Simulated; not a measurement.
# LuNb4: a trial structure relaxed, part 3 of 3

Aim: relax a trial structure of LuNb4 and see where it ends.

DFT PBE, scalar-relativistic, plane waves, PAW. The steps go on from the part before.

## (4) Relaxation on the finer mesh

The end of the coarse run is made exact in the group found at a tolerance of 0.06 Å and reduced to its primitive cell.

input.yaml

```yaml
crystal:
  lattice:
    - [-3.0630688174, 3.0630688174, 3.0630688174]
    - [3.0630688174, -3.0630688174, 3.0630688174]
    - [3.0630688174, 3.0630688174, -3.0630688174]
  atoms:
    - { symbol: Lu, position: [0.0, 0.0, 0.0] }
    - { symbol: Nb, position: [0.0, 0.0, 0.5] }
    - { symbol: Nb, position: [0.0, 0.5, 0.0] }
    - { symbol: Nb, position: [0.5, 0.0, 0.0] }
    - { symbol: Nb, position: [0.5, 0.5, 0.5] }
basis:
  ecutwfc: 420
kpoints:
  mp_grid: { grid: [10, 10, 10] }
hamiltonian:
  xc: pbe
scf:
  occupations: { method: gaussian, width: 0.1 }
output:
  forces: true
  stress: true
  eigenvalues: true
relax:
  adjacent_minimum: "off"
  f_tol: 0.01
  max_steps: 80
  cell: { stress_tol: 0.05 }
```

On the command line:

```console
$ dft run input.yaml --threads 1 --pin off --max-ram 2048MiB --backend cpu --events-out ev --progress --plain --runs-dir out
```

Standard output:

```text
Warning: RAYON_NUM_THREADS=1 ignored (pool sized by the plan → 1); use --threads N
Engine: dft, aarch64-unknown-linux-gnu
Pseudopotentials: kind: paw
Pseudopotential: Lu, paw, valence charge 25, recommended cutoff 420 eV (normal), Lu.paw
Pseudopotential: Nb, paw, valence charge 13, recommended cutoff 420 eV (normal), Nb.paw
Functional definition: PBE
  parameter kappa = 0.804
  parameter beta = 0.06672455060314922
  exchange = pbe_x(kappa = kappa, mu = beta*pi^2/3)
  correlation = pbe_c(beta = beta)
Crystal: 5 atoms, lattice volume = 114.956 Å³
Basis set: ecut = 420 eV, 2243 PW (Γ), exchange–correlation on 72×72×72 points (8 copies of the dense FFT grid, shifted against one another)
Bands: 47, of which v1, the nominal top of the filled ones, is band 39 counted from 1 (38 counted from 0)
Symmetry: 48 space group operations
Space group: Im-3m (ITA 229), of the structure as read, at distance tolerance 4.9e-5 Å
k-points: 47 of 1000
Non-local potential: Lu, projectors of the file, l = 0: 3, l = 1: 2, l = 2: 2, l = 3: 3
Non-local potential: Nb, projectors of the file, l = 0: 3, l = 1: 2, l = 2: 2, l = 3: 1
PAW form: soft (Blöchl's): semilocal exchange-correlation on the pseudo side does not see the compensation charge
PAW one-centre angular grid: Lu, 590 points (default); XC on 64 Gauss nodes
PAW one-centre angular grid: Nb, 590 points (default); XC on 64 Gauss nodes
Initial density: superposition of atomic densities (neutral atoms: chi_scale 0, normalization atom), corrected by the library's trained network
Initial wavefunctions: pseudopotential atomic-orbital guess
Functional: x = pbe(κ = 0.804, μ = 0.2195149727645171), c = pbe(β = 0.06672455060314922)
SCF iter   1: F=—  HF=-32933.179587 eV  |F-HF|=—  |Δ(HF+E_count)|=         —  Δρ=5.84e-3  dr2=2.71e-2  ethr=1.77e-3  ⟨swp⟩=6.4  Hψ=9144  notcnv=0
preconditioner: auto → Kerker (q_TF=auto, 2.552 Å⁻¹)  [metal: Δε(μ)=0.001 eV  Ē_g=3.770 eV  σ=0.100 eV  W_gap=0.01  n_scr=42 (ndim 8)  ℏωp=21.1 eV  f_vac=0.000  D(μ)=8.52/eV (n_scr^D=86)]
SCF iter   2: F=—  HF=-32933.172887 eV  |F-HF|=—  |Δ(HF+E_count)|=   6.70e-3  Δρ=3.40e-3  dr2=1.08e-2  ethr=3.52e-5  ⟨swp⟩=2.0  Hψ=4339  notcnv=0  defer=10
SCF iter   3: F=—  HF=-32933.172184 eV  |F-HF|=—  |Δ(HF+E_count)|=   7.02e-4  Δρ=6.05e-4  dr2=4.91e-4  ethr=1.41e-5  ⟨swp⟩=2.0  Hψ=2734  notcnv=0  defer=10
SCF iter   4: F=—  HF=-32933.172211 eV  |F-HF|=—  |Δ(HF+E_count)|=   2.65e-5  Δρ=4.74e-4  dr2=1.46e-4  ethr=6.38e-7  ⟨swp⟩=2.7  Hψ=4046  notcnv=0  defer=12
SCF iter   5: F=—  HF=-32933.172214 eV  |F-HF|=—  |Δ(HF+E_count)|=   2.93e-6  Δρ=1.80e-4  dr2=2.90e-5  ethr=1.89e-7  ⟨swp⟩=3.4  Hψ=3986  notcnv=0  defer=12
SCF iter   6: F=—  HF=-32933.172192 eV  |F-HF|=—  |Δ(HF+E_count)|=   2.21e-5  Δρ=1.03e-4  dr2=1.04e-5  ethr=3.77e-8  ⟨swp⟩=2.1  Hψ=3204  notcnv=0  defer=12
SCF iter   7: F=—  HF=-32933.172190 eV  |F-HF|=—  |Δ(HF+E_count)|=   1.89e-6  Δρ=5.01e-5  dr2=1.80e-6  ethr=1.35e-8  ⟨swp⟩=2.0  Hψ=3003  notcnv=0  defer=12
SCF iter   8: F=—  HF=-32933.172190 eV  |F-HF|=—  |Δ(HF+E_count)|=   2.29e-7  Δρ=8.12e-6  dr2=3.22e-8  ethr=1.30e-10  ⟨swp⟩=11.2  Hψ=14591  notcnv=0
SCF iter   9: F=-32933.172190 eV  HF=-32933.172190 eV  |F-HF|=5.31e-9  |Δ(HF+E_count)|=   2.70e-8  Δρ=1.97e-6  dr2=1.98e-9  ethr=4.19e-11  ⟨swp⟩=5.4  Hψ=8872  notcnv=0
SCF 1 converged in 9 iterations: F = -32933.172190 eV  dr2 = 1.98e-9
relax step   1: F+E_penalty+E_count = -32933.17218970 eV  Δ(F+E_penalty+E_count) = +0.000e0 eV  max|allowed force component| = 1.609e-29 eV/Å  Δτ_max = 0.0000 Å  P = -0.055 GPa  Ω = 114.956 Å³  (9 SCF iters, dr2 threshold 1.00e-7 eV, accepted)
Crystal: 5 atoms, lattice volume = 114.798 Å³
Initial density: handed on by an earlier stage of this run
Initial wavefunctions: those handed on with the density
iter 1 solved again at ethr=7.26e-8 eV; its pass at ethr=3.10e-3 eV (dr2=5.59e-5 eV) is discarded
SCF iter   1: F=—  HF=-32933.172236 eV  |F-HF|=—  |Δ(HF+E_count)|=         —  Δρ=1.33e-4  dr2=5.53e-5  ethr=7.26e-8  ⟨swp⟩=2.4  Hψ=10797  notcnv=0
preconditioner: auto → Kerker (q_TF=auto, 2.553 Å⁻¹)  [metal: Δε(μ)=0.014 eV  Ē_g=3.807 eV  σ=0.100 eV  W_gap=0.08  n_scr=42 (ndim 8)  ℏωp=21.1 eV  f_vac=0.000  D(μ)=8.59/eV (n_scr^D=86)]
SCF iter   2: F=—  HF=-32933.172221 eV  |F-HF|=—  |Δ(HF+E_count)|=   1.43e-5  Δρ=7.04e-5  dr2=1.70e-5  ethr=7.18e-8  ⟨swp⟩=2.0  Hψ=2426  notcnv=0
SCF iter   3: F=—  HF=-32933.172218 eV  |F-HF|=—  |Δ(HF+E_count)|=   3.40e-6  Δρ=3.02e-5  dr2=9.09e-7  ethr=2.21e-8  ⟨swp⟩=2.0  Hψ=3094  notcnv=0
SCF iter   4: F=—  HF=-32933.172217 eV  |F-HF|=—  |Δ(HF+E_count)|=   5.82e-7  Δρ=1.21e-5  dr2=1.48e-7  ethr=1.18e-9  ⟨swp⟩=3.1  Hψ=4439  notcnv=0
SCF iter   5: F=—  HF=-32933.172217 eV  |F-HF|=—  |Δ(HF+E_count)|=   2.59e-8  Δρ=4.02e-6  dr2=4.33e-8  ethr=1.92e-10  ⟨swp⟩=2.1  Hψ=3900  notcnv=0
SCF iter   6: F=-32933.172217 eV  HF=-32933.172217 eV  |F-HF|=1.71e-9  |Δ(HF+E_count)|=   7.75e-9  Δρ=1.40e-6  dr2=3.23e-9  ethr=9.95e-12  ⟨swp⟩=5.4  Hψ=12326  notcnv=0
SCF 2 converged in 6 iterations: F = -32933.172217 eV  dr2 = 3.23e-9
relax step   2: F+E_penalty+E_count = -32933.17221742 eV  Δ(F+E_penalty+E_count) = -2.773e-5 eV  max|allowed force component| = 1.341e-29 eV/Å  Δτ_max = 0.0000 Å  P = +0.064 GPa  Ω = 114.798 Å³  energy of the carried Pulay correction = +3.192e-5 eV  (6 SCF iters, dr2 threshold 7.66e-9 eV, rejected (line search))
Crystal: 5 atoms, lattice volume = 114.882 Å³
iter 1 solved again at ethr=2.06e-8 eV; its pass at ethr=3.10e-3 eV (dr2=1.59e-5 eV) is discarded
SCF iter   1: F=—  HF=-32933.172227 eV  |F-HF|=—  |Δ(HF+E_count)|=         —  Δρ=7.07e-5  dr2=1.57e-5  ethr=2.06e-8  ⟨swp⟩=2.4  Hψ=10734  notcnv=0
preconditioner: auto → Kerker (q_TF=auto, 2.552 Å⁻¹)  [metal: Δε(μ)=0.012 eV  Ē_g=3.803 eV  σ=0.100 eV  W_gap=0.07  n_scr=42 (ndim 8)  ℏωp=21.1 eV  f_vac=0.000  D(μ)=8.61/eV (n_scr^D=86)]
SCF iter   2: F=—  HF=-32933.172220 eV  |F-HF|=—  |Δ(HF+E_count)|=   7.45e-6  Δρ=3.76e-5  dr2=4.84e-6  ethr=2.04e-8  ⟨swp⟩=2.0  Hψ=2413  notcnv=0
SCF iter   3: F=—  HF=-32933.172217 eV  |F-HF|=—  |Δ(HF+E_count)|=   2.22e-6  Δρ=1.60e-5  dr2=2.56e-7  ethr=6.29e-9  ⟨swp⟩=2.0  Hψ=3114  notcnv=0
SCF iter   4: F=—  HF=-32933.172217 eV  |F-HF|=—  |Δ(HF+E_count)|=   1.92e-7  Δρ=6.35e-6  dr2=3.92e-8  ethr=3.32e-10  ⟨swp⟩=3.1  Hψ=4434  notcnv=0
SCF iter   5: F=—  HF=-32933.172217 eV  |F-HF|=—  |Δ(HF+E_count)|=   6.54e-9  Δρ=2.10e-6  dr2=1.20e-8  ethr=5.09e-11  ⟨swp⟩=2.0  Hψ=3937  notcnv=0
SCF iter   6: F=—  HF=-32933.172217 eV  |F-HF|=—  |Δ(HF+E_count)|=   2.18e-9  Δρ=7.34e-7  dr2=9.06e-10  ethr=1.56e-11  ⟨swp⟩=2.0  Hψ=3381  notcnv=0
SCF iter   7: F=—  HF=-32933.172217 eV  |F-HF|=—  |Δ(HF+E_count)|=  1.67e-10  Δρ=1.87e-7  dr2=5.16e-11  ethr=1.00e-12  ⟨swp⟩=5.1  Hψ=13341  notcnv=0
SCF iter   8: F=-32933.172217 eV  HF=-32933.172217 eV  |F-HF|=1.46e-11  |Δ(HF+E_count)|=    0.00e0  Δρ=1.02e-7  dr2=1.62e-11  ethr=1.00e-12  ⟨swp⟩=5.7  Hψ=9055  notcnv=0
SCF 3 converged in 8 iterations: F = -32933.172217 eV  dr2 = 1.62e-11
relax step   3: F+E_penalty+E_count = -32933.17221717 eV  Δ(F+E_penalty+E_count) = -2.747e-5 eV  max|allowed force component| = 1.083e-29 eV/Å  Δτ_max = 0.0000 Å  P = -0.000 GPa  Ω = 114.882 Å³  energy of the carried Pulay correction = +1.481e-5 eV  (8 SCF iters, accepted)
Initial wavefunctions: pseudopotential atomic-orbital guess (no wavefunctions were taken with the density)
iter 1 solved again at ethr=2.40e-7 eV; its pass at ethr=3.10e-3 eV (dr2=1.85e-4 eV) is discarded
SCF iter   1: F=—  HF=-32933.172208 eV  |F-HF|=—  |Δ(HF+E_count)|=         —  Δρ=2.79e-6  dr2=5.15e-9  ethr=2.40e-7  ⟨swp⟩=4.3  Hψ=16973  notcnv=0
eigensolver tolerance schedule: the retry pair's looser diagonalisation over-reported the residual by 35913.90 of it (diagonalisation noise at an unbounded share of the residual, at the tolerance the schedule requests for it); recorded, not acted on — ethr = c·dr2/N_el stays at c = 1.0e-1
preconditioner: auto → Kerker (q_TF=auto, 2.552 Å⁻¹)  [metal: Δε(μ)=0.013 eV  Ē_g=3.803 eV  σ=0.100 eV  W_gap=0.07  n_scr=42 (ndim 8)  ℏωp=21.1 eV  f_vac=0.000  D(μ)=8.60/eV (n_scr^D=86)]
SCF iter   2: F=—  HF=-32933.172200 eV  |F-HF|=—  |Δ(HF+E_count)|=   7.64e-6  Δρ=3.21e-6  dr2=8.01e-9  ethr=6.69e-12  ⟨swp⟩=4.8  Hψ=8190  notcnv=0
SCF iter   3: F=—  HF=-32933.172200 eV  |F-HF|=—  |Δ(HF+E_count)|=   6.10e-9  Δρ=1.45e-6  dr2=1.36e-9  ethr=6.69e-12  ⟨swp⟩=2.8  Hψ=3865  notcnv=0
SCF iter   4: F=—  HF=-32933.172200 eV  |F-HF|=—  |Δ(HF+E_count)|=  7.93e-10  Δρ=6.70e-7  dr2=2.72e-10  ethr=1.77e-12  ⟨swp⟩=2.3  Hψ=3426  notcnv=0
SCF iter   5: F=—  HF=-32933.172200 eV  |F-HF|=—  |Δ(HF+E_count)|=  1.16e-10  Δρ=2.34e-7  dr2=4.17e-11  ethr=1.00e-12  ⟨swp⟩=2.0  Hψ=3056  notcnv=0
SCF iter   6: F=-32933.172200 eV  HF=-32933.172200 eV  |F-HF|=3.64e-11  |Δ(HF+E_count)|=  2.18e-11  Δρ=1.47e-7  dr2=1.58e-11  ethr=1.00e-12  ⟨swp⟩=7.1  Hψ=10667  notcnv=0
SCF 4 converged in 6 iterations: F = -32933.172200 eV  dr2 = 1.58e-11
relax step   4: F+E_penalty+E_count = -32933.17220020 eV  Δ(F+E_penalty+E_count) = +1.697e-5 eV  max|allowed force component| = 1.457e-29 eV/Å  Δτ_max = 0.0000 Å  P = -0.000 GPa  Ω = 114.882 Å³  stress off target by 6.24e-5 GPa  SCF on the basis re-selected at this cell (its energy is not comparable with the rows above)  (6 SCF iters)
basis re-selected at this cell: Δ(F+E_penalty+E_count) = +1.697e-5 eV, ΔP = -0.000 GPa vs the last step (what re-selecting the basis moved, of the pressure what is left beyond the Pulay correction that the steps carried, after the strain that the cell walked since its last selection, with what the two solves' SCF thresholds leave and, on support functions, any second-order correction that the steps lacked; it is no measure of the basis error at this ecutwfc). This SCF's stress stands 6.24e-5 GPa from its target on what of the cell is left free (relax.cell.stress_tol is 5.00e-2 GPa) and its largest allowed force component is 1.46e-29 eV/Å (relax.f_tol is 1.00e-2 eV/Å): within both
SCF converged after 6 iterations
Free energy (F): -32933.172200 eV
Harris-Foulkes:  -32933.172200 eV  (|F-HF|=3.64e-11)
Internal energy: -32933.129178 eV  (E = F + TS)
E sigma→0 (E₀):  -32933.150689 eV
Entropy (-TS):   -0.043022 eV (-8.604 meV/atom)
Fermi energy:    14.051861 eV
--- Per-component energies (eV) ---
  E_band       = -453.460168
  E_kinetic    = 2003.836918
  E_local      = -11674.516444  (includes V_loc(G=0)·N_el)
  E_nonlocal   = 1060.157138
  E_hartree    = 4674.864761
  E_xc         = -918.310375
  E_vxc        = -1107.513808  (∫ρ·V_xc dr)
  E_paw        = -19670.646024  (= ΣΔE_a)
  E_vpaw       = -85.153652  (= ΣTr[D̂ρ^β])
  E_aug_tail   = 0.000068  (compensation charges beyond the density's cutoff)
  E_ewald      = -8408.515219
  E_smearing   = -0.043022  (= −TS)
  E_closure    = 0.000000  (closes the sum)
  Σ components = -32933.172200   (vs F -32933.172200, Δ=0.00e0)
--- Forces (eV/Å), atoms counted from 1 ---
  atom   1  Lu     0.00000000     0.00000000     0.00000000
  atom   2  Nb     0.00000000     0.00000000    -0.00000000
  atom   3  Nb     0.00000000    -0.00000000     0.00000000
  atom   4  Nb     0.00000000    -0.00000000    -0.00000000
  atom   5  Nb     0.00000000    -0.00000000     0.00000000
  max |Σ_I F_I| component: 6.53e-29 eV/Å
--- Stress (GPa, compression-positive) ---
       -0.000062       0.000000       0.000000
       -0.000000      -0.000062       0.000000
        0.000000      -0.000000      -0.000062
  P = ⅓ Tr σ = -0.0001 GPa (-0.001 kbar)
--- Band table (eV; the first three rows and the last of 47) ---
  k-point 0: bands = ["-41.0098", "-40.6837", "-40.6837", "-40.6837", "-40.5295", "-17.2732", "-17.2732", "-17.2732", "-17.0034", "-17.0034", "-17.0034", "-16.6125", "-16.6125", "-16.6125", "-16.5752", "-16.4831", "-16.4831", "-11.4086", "-11.4086", "-11.4086", "8.7760", "10.1111", "10.1111", "10.1111", "10.1135", "10.1362", "10.1362", "10.1362", "10.4864", "10.4864", "11.3663", "11.4772", "11.4772", "11.4772", "12.0245", "12.0245", "14.3374", "14.3374", "14.3374", "15.7116", "15.7116", "15.7116", "17.0314", "17.0314", "17.0314", "17.8874", "17.8874"]
  k-point 1: bands = ["-41.0031", "-40.6862", "-40.6838", "-40.6838", "-40.5343", "-17.2680", "-17.2532", "-17.2529", "-16.9989", "-16.9982", "-16.9907", "-16.6236", "-16.6220", "-16.6094", "-16.5862", "-16.4958", "-16.4884", "-11.4418", "-11.4248", "-11.4094", "8.8939", "10.0938", "10.1033", "10.1051", "10.1060", "10.1284", "10.1300", "10.1340", "10.5759", "10.5854", "11.4155", "11.5509", "11.5516", "11.6072", "12.0794", "12.0908", "14.2830", "14.3052", "14.4256", "15.5139", "15.6328", "15.6586", "16.8364", "16.9190", "16.9501", "17.2618", "17.4660"]
  k-point 2: bands = ["-40.9842", "-40.6941", "-40.6841", "-40.6839", "-40.5468", "-17.2547", "-17.1986", "-17.1959", "-16.9845", "-16.9818", "-16.9538", "-16.6555", "-16.6502", "-16.6222", "-16.6000", "-16.5328", "-16.5013", "-11.5290", "-11.4672", "-11.4112", "9.2281", "10.0636", "10.0799", "10.0928", "10.0942", "10.1141", "10.1237", "10.1303", "10.8055", "10.8613", "11.4480", "11.7627", "11.8474", "11.9740", "12.2482", "12.2837", "14.1381", "14.2072", "14.6801", "15.0124", "15.4105", "15.5334", "16.2885", "16.3466", "16.5096", "16.7560", "16.8687"]
  k-point 46: bands = ["-40.7693", "-40.7322", "-40.7322", "-40.7322", "-40.6373", "-17.1636", "-17.0679", "-17.0679", "-17.0045", "-17.0045", "-17.0045", "-16.5863", "-16.5863", "-16.5863", "-16.5247", "-16.5247", "-16.5247", "-11.7735", "-11.7735", "-11.7735", "9.9902", "9.9902", "9.9902", "9.9969", "10.0833", "10.0833", "10.0833", "11.8664", "11.8664", "11.8664", "12.6835", "12.6835", "12.6835", "12.8026", "12.8026", "12.8026", "13.2782", "13.2782", "13.9205", "15.3420", "15.3420", "15.3420", "15.3620", "15.3620", "15.3620", "16.8801", "16.9146"]
--- Relaxed structure (3 steps of the walk, 2 accepted, 1 SCFs on fresh bases) ---
  F+E_penalty+E_count = -32933.17220020 eV   max|allowed force component| = 1.457e-29 eV/Å   (the final SCF, on the basis selected at the relaxed cell)
  cell:  # Å, volume = 114.8825 Å³
    - [-3.0624188983984895, 3.0624188983984895, 3.0624188983984895]
    - [3.0624188983984895, -3.0624188983984895, 3.0624188983984895]
    - [3.0624188983984895, 3.0624188983984895, -3.0624188983984895]
  atoms:
    - { symbol: Lu, position: [4.25910859728829e-48, 5.658955478914511e-48, 9.918064076202801e-48] }
    - { symbol: Nb, position: [0.0, 0.0, 0.5] }
    - { symbol: Nb, position: [0.0, 0.5, 0.0] }
    - { symbol: Nb, position: [0.5, 0.0, 0.0] }
    - { symbol: Nb, position: [0.5, 0.5, 0.5] }
```

It took 72 s on 1 thread of Arm Neoverse V1, shared host; peak memory 0.5 GiB.

The steps of the relaxation:

```
step  energy from step 1 (eV/cell)  largest force component (eV/Å)  pressure (GPa)  volume (Å³)
   1                        0.0000                          0.0000           -0.06       114.96
   2                        0.0000                          0.0000            0.06       114.80
   3                        0.0000                          0.0000            0.00       114.88
   4                        0.0000                          0.0000            0.00       114.88
```

Step 1 is the start. Step 4 repeats the geometry before it on a plane-wave basis chosen anew for that cell, so its energy need not be comparable with the rows above. Step 2 was tried and not accepted.

Lengths and angles in the start's conventional setting:

|  | before | after | change |
| --- | --- | --- | --- |
| a (Å) | 6.126 | 6.125 | 0.0 % |
| b (Å) | 6.126 | 6.125 | 0.0 % |
| c (Å) | 6.126 | 6.125 | 0.0 % |
| volume (Å³/atom) | 22.99 | 22.98 | -0.1 % |
| shortest distance (Å) | 2.653 | 2.652 | 0.0 % |
| space group (0.01 Å) | Im-3m | Im-3m | same |

The run keeps the 48 symmetry operations of the start, so it could not have lowered the symmetry.

## (5) The same system, input altered

input.yaml

```yaml
crystal:
  lattice:
    - [-3.0624188984, 3.0624188984, 3.0624188984]
    - [3.0624188984, -3.0624188984, 3.0624188984]
    - [3.0624188984, 3.0624188984, -3.0624188984]
  atoms:
    - { symbol: Lu, position: [0.0, 0.0, 0.0] }
    - { symbol: Nb, position: [0.0, 0.0, 0.5] }
    - { symbol: Nb, position: [0.0, 0.5, 0.0] }
    - { symbol: Nb, position: [0.5, 0.0, 0.0] }
    - { symbol: Nb, position: [0.5, 0.5, 0.5] }
basis:
  ecutwfc: 420
kpoints:
  mp_grid: { grid: [10, 10, 10] }
hamiltonian:
  xc: pbe
scf:
  occupations: { method: fixed }
  max_iter: 100
output:
  forces: true
  eigenvalues: true
  stress: true
```

On the command line:

```console
$ dft run input.yaml --threads 1 --pin off --max-ram 2048MiB --backend cpu --events-out ev --progress --plain --runs-dir out
```

Standard output:

```text
Error: inconsistent input (scf.occupations.method, magnetization): a σ = 0 step fill (method: fixed, or a smearing width below the step floor) cannot realise an odd electron count (77) without a locked total moment — the per-k integer fill puts the same N_el/2 bands in each spin channel; set magnetization.spin_polarized: true with magnetization.spin_locking.lock_magnetization: hard and an odd magnetization.initial_magnetization (the unpaired electron then fills one channel), or use a smearing method with a finite width, such as fermi_dirac
```

Run time: 0.08 s. Hardware: 1 thread of Arm Neoverse V1, shared host; peak memory 0.074 GiB.

## (6) Why it ended so

The run ended at the input check. It says: «inconsistent input (scf.occupations.method, magnetization): a σ = 0 step fill (method: fixed, or a smearing width below the step floor) cannot realise an odd electron count (77) without a locked total moment ...»

The suspect setting: scf.occupations.method is fixed. Integer fillings are wrong where bands cross the Fermi level, and an odd count or a moment must be fixed by hand.

The cure: set scf.occupations.method to gaussian.

## (7) Outcome

The summary covers parts 1 to 3. Changes of volume or cell count from the first structure of part 1.

| quantity | value |
| --- | --- |
| symmetry at the end (tolerance 0.05 Å) | space group Im-3m (No. 229) |
| conventional cell | a = 6.125 Å, b = 6.125 Å, c = 6.125 Å, α = 90.00°, β = 90.00°, γ = 90.00° |
| volume | 22.98 Å³/atom |
| energy over the elements | +1.68 eV/atom |
| gap on the mesh | none (metal) |

The space group Im-3m (No. 229) is kept, and the volume per atom grows by 33.1 % from the first guess. With a positive formation energy it can't be a ground state. No finished test with a distortion of lower symmetry is shown, so the end may be a saddle point. Spin-orbit coupling is left out for Lu.
